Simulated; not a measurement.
# CH3BFN: a spread of methods and bases, part 2 of 2

Gaussian basis; the settings change from run to run.

### 6 RPBE/aug-cc-pVTZ

Set apart from the defaults: density fitting with def2-universal-jkfit, D3(BJ) dispersion, relativity set to none.

The input, in.yaml:

```yaml
crystal:
  periodic: [false, false, false]
  atoms:
    - {symbol: F, position_ang: [-0.676964, -1.661841, -0.329824]}
    - {symbol: C, position_ang: [-0.613748, -0.284551, -0.220007]}
    - {symbol: B, position_ang: [0.260259, 0.363761, 0.879715]}
    - {symbol: N, position_ang: [0.676791, 0.277408, -0.405680]}
    - {symbol: H, position_ang: [-1.456619, 0.139780, -0.760249]}
    - {symbol: H, position_ang: [0.559229, 0.711176, 1.968612]}
    - {symbol: H, position_ang: [1.312251, 0.386265, -1.178268]}
basis:
  gaussian: {orbitals: aug-cc-pVTZ, fitting: {mean_field: def2-universal-jkfit}}
hamiltonian: {xc: {name: RPBE}, dispersion: d3bj, pseudopotentials: {relativity: none}}
```

Command:

```bash
dft run in.yaml --threads 2 --pin off --events-out ev --progress --plain --max-ram 4352MiB
```

Output:

```text
Functional definition: RPBE
  name "RPBE"
  cite "Hammer, Hansen & Nørskov, Phys. Rev. B 59, 7413 (1999) doi:10.1103/PhysRevB.59.7413"
  cite "Perdew, Burke & Ernzerhof, Phys. Rev. Lett. 77, 3865 (1996) doi:10.1103/PhysRevLett.77.3865"
  parameter kappa = 0.804
  parameter beta = 0.06672455060314922
  exchange = rpbe_x(kappa = kappa, mu = beta*pi^2/3)
  correlation = pbe_c(beta = beta)
358 factors; integrals over basis functions are off by at most 9.1e-1 eV
mean field evaluation 1: about -5960.8106 eV, gradient 6.8e1 eV
mean field evaluation 2: about -5931.4052 eV, gradient 1.2e2 eV
mean field evaluation 4: about -5969.9608 eV, gradient 1.3e1 eV
mean field evaluation 8: about -5970.3223 eV, gradient 1.4e-1 eV
mean field evaluation 16: about -5970.3235 eV, gradient 3.2e-5 eV
mean field -5970.32351463 eV, -219.4053423319 hartree, gradient 3.2e-5 eV, S^2 0.000000; 0 other end points of the search recorded, 0 dependent functions left out
reference -5970.32356645 eV, -219.4053442364 hartree; 15, 15 occupied and 238, 238 virtual orbitals, 358 factors
Total energy: -5970.85271636 eV, -219.4247901368 hartree
```

It took 2.6 s on 2 threads of Arm Neoverse V1, shared host; peak memory 0.26 GiB.

### 7 PBE/6-31G

Set apart from the defaults: atoms shaken by 0.08 Å, high accuracy.

The input, in.yaml:

```yaml
crystal:
  periodic: [false, false, false]
  atoms:
    - {symbol: F, position_ang: [-0.491444, -1.752030, -0.410547]}
    - {symbol: C, position_ang: [-0.616068, -0.205628, -0.303377]}
    - {symbol: B, position_ang: [0.320327, 0.428738, 0.934498]}
    - {symbol: N, position_ang: [0.760522, 0.322971, -0.334349]}
    - {symbol: H, position_ang: [-1.403886, 0.083408, -0.752287]}
    - {symbol: H, position_ang: [0.581629, 0.712326, 2.004169]}
    - {symbol: H, position_ang: [1.324702, 0.393666, -1.272086]}
basis:
  gaussian: {orbitals: 6-31G}
hamiltonian: {xc: {name: PBE}}
accuracy: high
```

The command is unchanged.

Output:

```text
Functional definition: PBE
  name "PBE"
  cite "Perdew, Burke & Ernzerhof, Phys. Rev. Lett. 77, 3865 (1996) doi:10.1103/PhysRevLett.77.3865"
  parent pbe
  parameter kappa = 0.804
  parameter beta = 0.06672455060314922
  exchange = pbe_x(kappa = kappa, mu = beta*pi^2/3)
  correlation = pbe_c(beta = beta)
1064 factors; integrals over basis functions are off by at most 3.2e-9 eV
mean field evaluation 1: about -5954.0756 eV, gradient 4.6e1 eV
mean field evaluation 2: about -5942.1125 eV, gradient 8.3e1 eV
mean field evaluation 4: about -5958.4857 eV, gradient 4.7e0 eV
mean field evaluation 8: about -5958.5131 eV, gradient 4.4e-1 eV
mean field evaluation 16: about -5958.5136 eV, gradient 1.7e-5 eV
mean field -5958.51359550 eV, -218.9713358090 hartree, gradient 2.0e-8 eV, S^2 0.000000; 0 other end points of the search recorded, 0 dependent functions left out
reference -5958.51359753 eV, -218.9713358838 hartree; 15, 15 occupied and 27, 27 virtual orbitals, 1064 factors
Total energy: -5958.51359753 eV, -218.9713358838 hartree
```

It took 1.4 s on 2 threads of Arm Neoverse V1, shared host.

### 8 rPW86-PBE/def2-TZVP

Set apart from the defaults: D4 dispersion.

The input, in.yaml:

```yaml
crystal:
  periodic: [false, false, false]
  atoms:
    - {symbol: F, position_ang: [-0.676964, -1.661841, -0.329824]}
    - {symbol: C, position_ang: [-0.613748, -0.284551, -0.220007]}
    - {symbol: B, position_ang: [0.260259, 0.363761, 0.879715]}
    - {symbol: N, position_ang: [0.676791, 0.277408, -0.405680]}
    - {symbol: H, position_ang: [-1.456619, 0.139780, -0.760249]}
    - {symbol: H, position_ang: [0.559229, 0.711176, 1.968612]}
    - {symbol: H, position_ang: [1.312251, 0.386265, -1.178268]}
basis:
  gaussian: {orbitals: def2-TZVP}
hamiltonian: {xc: {name: rPW86-PBE}, dispersion: d4}
```

The command is unchanged.

Output:

```text
Functional definition: rPW86-PBE
  name "rPW86-PBE"
  cite "Murray, Lee & Langreth, J. Chem. Theory Comput. 5, 2754 (2009) doi:10.1021/ct900365q"
  cite "Perdew, Burke & Ernzerhof, Phys. Rev. Lett. 77, 3865 (1996) doi:10.1103/PhysRevLett.77.3865"
  parent pbe
  exchange = rpw86_x
  correlation = pbe_c
792 factors; their error is unknown
mean field evaluation 1: about -5972.8636 eV, gradient 6.9e1 eV
mean field evaluation 2: about -5945.6047 eV, gradient 1.2e2 eV
mean field evaluation 4: about -5981.9637 eV, gradient 1.1e1 eV
mean field evaluation 8: about -5982.2226 eV, gradient 1.2e-1 eV
mean field evaluation 16: about -5982.2030 eV, gradient 4.4e-4 eV
mean field -5982.20303294 eV, -219.8419065779 hartree, gradient 1.5e-5 eV, S^2 0.000000; 0 other end points of the search recorded, 0 dependent functions left out
reference -5982.20312797 eV, -219.8419100701 hartree; 15, 15 occupied and 127, 127 virtual orbitals, 792 factors
Total energy: -5982.30587555 eV, -219.8456859740 hartree
```

It took 3.3 s on 2 threads of Arm Neoverse V1, shared host.

### 9 BHLYP/def2-mTZVPP

This run has D3(BJ) dispersion, high accuracy.

Changes to in.yaml since step 8:

```diff
@@ -11,3 +11,5 @@
 basis:
-  gaussian: {orbitals: def2-TZVP}
-hamiltonian: {xc: {name: rPW86-PBE}, dispersion: d4}
+  gaussian: {orbitals: def2-mTZVPP}
+hamiltonian: {xc: {name: BHLYP}, dispersion: d3bj}
+accuracy: high
+output: {forces: true}
```

The command is unchanged.

Output:

```text
Functional definition: BHLYP
  name "BHLYP"
  cite "Becke, J. Chem. Phys. 98, 1372 (1993) doi:10.1063/1.464304"
  cite "Becke, Phys. Rev. A 38, 3098 (1988) doi:10.1103/PhysRevA.38.3098"
  cite "Lee, Yang & Parr, Phys. Rev. B 37, 785 (1988) doi:10.1103/PhysRevB.37.785"
  parameter a = 0.5
  exchange = (1 - a)*b88_x + a*exact_x
  correlation = lyp_c
2082 factors; integrals over basis functions are off by at most 3.8e-9 eV
mean field evaluation 1: about -5963.5439 eV, gradient 4.5e1 eV
mean field evaluation 2: about -5963.5153 eV, gradient 4.6e1 eV
mean field evaluation 4: about -5967.4201 eV, gradient 2.0e0 eV
mean field evaluation 8: about -5967.4272 eV, gradient 1.4e-1 eV
mean field evaluation 16: about -5967.4273 eV, gradient 2.4e-5 eV
mean field -5967.42726541 eV, -219.2989071363 hartree, gradient 2.9e-8 eV, S^2 0.000000; 0 other end points of the search recorded, 0 dependent functions left out
the calculation of the forces begins
reference -5967.42728983 eV, -219.2989080339 hartree; 15, 15 occupied and 86, 86 virtual orbitals, 2082 factors
Total energy: -5967.54918889 eV, -219.3033877416 hartree
Atom 0 at    -0.676964    -1.661841    -0.329824 Å, force     0.010949     0.154709     0.003514 eV/Å
Atom 1 at    -0.613748    -0.284551    -0.220007 Å, force    -0.042357     0.178240    -0.039126 eV/Å
Atom 2 at     0.260259     0.363761     0.879715 Å, force     0.137761    -0.028791    -0.247643 eV/Å
Atom 3 at     0.676791     0.277408    -0.405680 Å, force    -0.025406    -0.004180     0.098232 eV/Å
Atom 4 at    -1.456619     0.139780    -0.760249 Å, force     0.272433    -0.165056     0.156107 eV/Å
Atom 5 at     0.559229     0.711176     1.968612 Å, force    -0.096510    -0.090601    -0.276929 eV/Å
Atom 6 at     1.312251     0.386265    -1.178268 Å, force    -0.256869    -0.044321     0.305846 eV/Å
Dipole moment:     0.207279     0.433775    -0.148350 e Å
```

Run time: 5 s. Hardware: 2 threads of Arm Neoverse V1, shared host; peak memory 0.3 GiB.

Largest force 0.402 eV/Å, dipole 2.42 D.

### 10 wB97/pcseg-2

This run has multiplicity 3, restricted open-shell orbitals, atoms shaken by 0.03 Å, finite nuclei.

The input, in.yaml:

```yaml
crystal:
  periodic: [false, false, false]
  atoms:
    - {symbol: F, position_ang: [-0.652344, -1.732390, -0.366662]}
    - {symbol: C, position_ang: [-0.617421, -0.272661, -0.260627]}
    - {symbol: B, position_ang: [0.287408, 0.357800, 0.881661]}
    - {symbol: N, position_ang: [0.665166, 0.264109, -0.370748]}
    - {symbol: H, position_ang: [-1.447952, 0.068490, -0.750402]}
    - {symbol: H, position_ang: [0.493929, 0.704515, 1.928792]}
    - {symbol: H, position_ang: [1.274607, 0.393547, -1.177547]}
basis:
  gaussian: {orbitals: pcseg-2, nuclear_model: gaussian}
magnetization: {spin_polarized: false, initial_magnetization: 2}
hamiltonian: {xc: {name: wB97}}
```

The command is unchanged.

Output:

```text
Functional definition: wB97
  name "wB97"
  cite "Chai & Head-Gordon, J. Chem. Phys. 128, 084106 (2008) doi:10.1063/1.2834918"
  cite "Becke, J. Chem. Phys. 107, 8554 (1997) doi:10.1063/1.475007"
  parameter omega = 0.4/bohr
  parameter cx1 = 1.13116
  parameter cx2 = -2.74915
  parameter cx3 = 12.0900
  parameter cx4 = -5.71642
  parameter css1 = -2.55352
  parameter css2 = 11.8926
  parameter css3 = -26.9452
  parameter css4 = 17.0927
  parameter cos1 = 3.99051
  parameter cos2 = -17.0066
  parameter cos3 = 1.07292
  parameter cos4 = 8.88211
  # The coefficients of nought are those of the uniform gas.
  exchange = spin_sum(e_x_unif_sr(omega)*poly(b97_u_x, 1, cx1, cx2, cx3, cx4)) + exact_x_lr(omega)
  correlation = spin_sum(e_c_pw_same_spin*poly(b97_u_same, 1, css1, css2, css3, css4))
      + integral(e_c_pw_opposite_spin*poly(b97_u_opposite, 1, cos1, cos2, cos3, cos4))
801 factors; their error is unknown
252 factors; integrals over basis functions are off by at most 3.1e-5 eV
mean field evaluation 1: about -5959.6034 eV, gradient 4.4e1 eV
mean field evaluation 2: about -5960.2100 eV, gradient 4.1e1 eV
mean field evaluation 4: about -5963.5753 eV, gradient 1.8e0 eV
mean field evaluation 8: about -5963.5950 eV, gradient 1.2e-1 eV
mean field evaluation 16: about -5963.5427 eV, gradient 1.5e-3 eV
mean field evaluation 32: about -5962.4276 eV, gradient 1.4e1 eV
mean field -5963.54265180 eV, -219.1561502191 hartree, gradient 6.0e-5 eV, S^2 2.000000; 2 other end points of the search recorded, 0 dependent functions left out
reference -5963.54264984 eV, -219.1561501473 hartree; 16, 14 occupied and 146, 148 virtual orbitals, 801 factors
Total energy: -5963.54264984 eV, -219.1561501473 hartree
```

Run time: 11 s. Hardware: 2 threads of Arm Neoverse V1, shared host; peak memory 0.34 GiB.

### 11 The runs in one table

```
              level  charge  multiplicity  geometry  functions  energy (eV)   time
      SVWN5/cc-pVTZ       1             2   relaxed        162    -5913.291  2.2 s
  PBE0/x2c-TZVPPall       1             2    shaken        166    -5957.402  3.4 s
B97M-V/x2c-TZVPPall       0             1   relaxed        166    -5973.384    7 s
   HSE06/cc-pVTZ-DK       0             1    shaken        162    -5960.823  3.5 s
   RPBE/aug-cc-pVTZ       0             1   relaxed        253    -5970.853  2.6 s
          PBE/6-31G       0             1    shaken         42    -5958.514  1.4 s
rPW86-PBE/def2-TZVP       0             1   relaxed        142    -5982.306  3.3 s
  BHLYP/def2-mTZVPP       0             1   relaxed        101    -5967.549    5 s
       wB97/pcseg-2       0             3    shaken        162    -5963.543   11 s
```

### 12 Results

What follows sums up all 2 parts.

| quantity | value |
| --- | --- |
| runs | 9 |
| quickest | PBE/6-31G, 1.4 s |
| slowest | wB97/pcseg-2, 11 s |
| spread of total energies, same state and geometry | 14.8 eV |

**Reading.** Run time spans a factor of 8, from PBE/6-31G to wB97/pcseg-2. The jobs differ in tasks and options as well as level. At the PBE0-D4/def2-TZVP geometry and in the same state, runs without warnings or point charges leave forces up to 0.40 eV/Å (BHLYP/def2-mTZVPP).
